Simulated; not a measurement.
# Sc6Tl: a trial structure relaxed, part 4 of 4

Where does this trial cell of Sc6Tl go when cell and atoms are let free?

DFT PBE, scalar-relativistic, plane waves, PAW. The steps go on from the part before.

## Step 6: A further run, with the input changed

File input.yaml:

```yaml
crystal:
  lattice:
    - [7.4139836633, 0.0, 0.0]
    - [0.0, 7.4139836633, 0.0]
    - [0.0, 0.0, 7.4139836633]
  atoms:
    - { symbol: Sc, position: [0.2138687316, 0.5, 0.5], spin: 0.77 }
    - { symbol: Sc, position: [0.5, 0.7861312684, 0.5], spin: 0.77 }
    - { symbol: Sc, position: [0.5, 0.2138687316, 0.5], spin: 0.77 }
    - { symbol: Sc, position: [0.7861312684, 0.5, 0.5], spin: 0.77 }
    - { symbol: Sc, position: [0.5, 0.5, 0.2138687316], spin: 0.77 }
    - { symbol: Sc, position: [0.5, 0.5, 0.7861312684], spin: 0.77 }
    - { symbol: Tl, position: [0.0, 0.0, 0.0], spin: 0.32 }
basis:
  ecutwfc: 420
  ecutrho_ratio: 1
kpoints:
  mp_grid: { grid: [6, 6, 6] }
hamiltonian:
  xc: pbe
scf:
  occupations: { method: gaussian, width: 0.1 }
  max_iter: 100
output:
  forces: true
  eigenvalues: true
  stress: true
magnetization:
  spin_polarized: true
```

The run is started by

```
> dft run input.yaml --threads 1 --pin off --max-ram 2048MiB --backend cpu --events-out ev --progress --plain --runs-dir out
```

The log of the run (excerpt; [...] marks lines left out):

```text
Warning: basis.ecutrho_ratio = 1 (ecutrho = 420 eV) is below the records' recommended 1680 eV
settings of this run that can trade accuracy for cost: basis.ecutrho_ratio < 4. Do not mix this run's numbers with those of runs without the same settings; the input reference describes each key
Warning: RAYON_NUM_THREADS=1 ignored (pool sized by the plan → 1); use --threads N
[...]
Pseudopotentials: kind: paw
Pseudopotential: Sc, paw, valence charge 11, recommended cutoff 420 eV (normal), Sc.paw
[...]
  atom   6  Sc     0.00000000     0.00000000     0.14626013
  atom   7  Tl     0.00000000     0.00000000    -0.00000000
[...]
--- Stress (GPa, compression-positive) ---
        3.767567       0.000000       0.000000
       -0.000000       3.767567       0.000000
        0.000000      -0.000000       3.767567
  P = ⅓ Tr σ = 3.7676 GPa (37.676 kbar)
--- Band table (eV; the first three rows and the last of 40) ---
[...]
settings of this run that can trade accuracy for cost: basis.ecutrho_ratio < 4. Do not mix this run's numbers with those of runs without the same settings; the input reference describes each key
```

Wall time 96 s (1 thread of Intel Xeon Platinum 8488C (Sapphire Rapids), shared host); peak memory 1.1 GiB.

## Step 7: Checking the result

This run ends as converged, with warnings (cutoff below recommended). Its log warns: «basis.ecutrho_ratio = 1 (ecutrho = 420 eV) is below the records' recommended 1680 eV»

Look at the input: basis.ecutrho_ratio is 1. The grid or cutoff for the density and potential is too coarse for the wavefunction basis: a density holds Fourier components up to twice the waves' wavevector.

The way back: delete basis.ecutrho_ratio (the default then holds).

| run | ending | energy change | pressure (GPa) | gap (eV) | abs. moment (μB) | force (eV/Å) | cycles | time |
| --- | --- | --- | --- | --- | --- | --- | --- | --- |
| step 5 | converged | 0 | 0.0 | 0.00 | 8.37 | 0.00 | - | 4.9 min |
| altered | converged | -396.8 meV/atom | 3.8 | 0.00 | 7.52 | 0.15 | 20 | 96 s |

Changing the numerical grids moves the energy by -396.8 meV/atom, and the pressure goes from 0.0 to 3.8 GPa, the absolute moment goes from 8.37 to 7.52 μB and the largest force goes from 0.00 to 0.15 eV/Å. The log warns that the cutoff is under what these potentials recommend, so the shift holds truncation error.

## Step 8: Relaxation repeated from the relaxed cell

File input.yaml:

```yaml
crystal:
  lattice:
    - [7.4139836633, 0.0, 0.0]
    - [0.0, 7.4139836633, 0.0]
    - [0.0, 0.0, 7.4139836633]
  atoms:
    - { symbol: Sc, position: [0.2138687316, 0.5, 0.5], spin: 0.83 }
    - { symbol: Sc, position: [0.5, 0.7861312684, 0.5], spin: 0.83 }
    - { symbol: Sc, position: [0.5, 0.2138687316, 0.5], spin: 0.83 }
    - { symbol: Sc, position: [0.7861312684, 0.5, 0.5], spin: 0.83 }
    - { symbol: Sc, position: [0.5, 0.5, 0.2138687316], spin: 0.83 }
    - { symbol: Sc, position: [0.5, 0.5, 0.7861312684], spin: 0.83 }
    - { symbol: Tl, position: [0.0, 0.0, 0.0], spin: 0.4 }
basis:
  ecutwfc: 420
kpoints:
  mp_grid: { grid: [6, 6, 6] }
hamiltonian:
  xc: pbe
scf:
  occupations: { method: gaussian, width: 0.1 }
output:
  forces: true
  stress: true
  eigenvalues: true
  populations: true
magnetization:
  spin_polarized: true
relax:
  adjacent_minimum: "off"
  f_tol: 0.01
  max_steps: 80
  cell: { stress_tol: 0.05 }
```

The run is started by

```
> dft run input.yaml --threads 1 --pin off --max-ram 2048MiB --backend cpu --events-out ev --progress --plain --runs-dir out
```

The log of the run (excerpt; [...] marks lines left out):

```text
Warning: RAYON_NUM_THREADS=1 ignored (pool sized by the plan → 1); use --threads N
[...]
[... 4 set-up lines as earlier in the session ...]
[...]
Crystal: 7 atoms, lattice volume = 407.526 Å³
[...]
    - { symbol: Sc, position: [0.5, 0.5, 0.21386873159999997] }
    - { symbol: Sc, position: [0.5, 0.5, 0.7861312684] }
    - { symbol: Tl, position: [0.0, 0.0, 0.0] }
--- Löwdin populations: 7 sites ---
  site symbol       q [e]    m [muB]
     0     Sc     10.8440     1.1741
     1     Sc     10.8440     1.1741
     2     Sc     10.8440     1.1741
     3     Sc     10.8440     1.1741
     4     Sc     10.8440     1.1741
     5     Sc     10.8440     1.1741
     6     Tl     13.1116     0.6759
  spilling = 0.010432 (of n_electrons = 79.000000)
```

Run time: 1.9 min. Hardware: 1 thread of Intel Xeon Platinum 8488C (Sapphire Rapids), shared host; peak memory 1.1 GiB.

The steps of the relaxation:

```csv
step,E - E(step 1) (eV/cell),largest force component (eV/Å),pressure (GPa),volume (Å³)
1,0.0000,0.0015,-0.01,407.53
2,0.0000,0.0015,-0.01,407.53
```

Step 1 is the start. Step 2 repeats the geometry before it on a plane-wave basis chosen anew for that cell, so its energy need not be comparable with the rows above.

|  | before | after | change |
| --- | --- | --- | --- |
| a (Å) | 7.414 | 7.414 | 0.0 % |
| b (Å) | 7.414 | 7.414 | 0.0 % |
| c (Å) | 7.414 | 7.414 | 0.0 % |
| volume (Å³/atom) | 58.22 | 58.22 | 0.0 % |
| shortest distance (Å) | 3.000 | 3.000 | 0.0 % |
| space group (0.01 Å) | Pm-3m | Pm-3m | same |

Forces and stress were held to the start's 48 operations: a distortion of lower symmetry was not tested.

By site:

| atom | moment in the atom's sphere (μB) | Löwdin electrons |
| --- | --- | --- |
| Sc1 | 0.75 | 10.84 |
| Sc2 | 0.75 | 10.84 |
| Sc3 | 0.75 | 10.84 |
| Sc4 | 0.75 | 10.84 |
| Sc5 | 0.75 | 10.84 |
| Sc6 | 0.75 | 10.84 |
| Tl7 | 0.36 | 13.11 |

The Löwdin counts miss 0.82 of the 79 electrons, which the atomic orbitals do not span, so they are no charges.

## Step 9: Summary of results

This closing draws on all 4 parts. Changes of volume or cell count from the first structure of part 1.

```
                              quantity                                                                      value
symmetry at the end (tolerance 0.05 Å)                                                space group Pm-3m (No. 221)
                     conventional cell  a = 7.414 Å, b = 7.414 Å, c = 7.414 Å, α = 90.00°, β = 90.00°, γ = 90.00°
                                volume                                                              58.22 Å³/atom
              energy over the elements                                                              +1.60 eV/atom
                       gap on the mesh                                                               none (metal)
                          total moment                                                               8.35 μB/cell
```

In words: The space group Pm-3m (No. 221) is kept, and the volume per atom grows by 201.6 % from the first guess. With a positive formation energy it can't be a ground state. No finished test with a distortion of lower symmetry is shown, so the end may be a saddle point. Spin-orbit coupling is left out for Tl. Other magnetic orders were not searched.
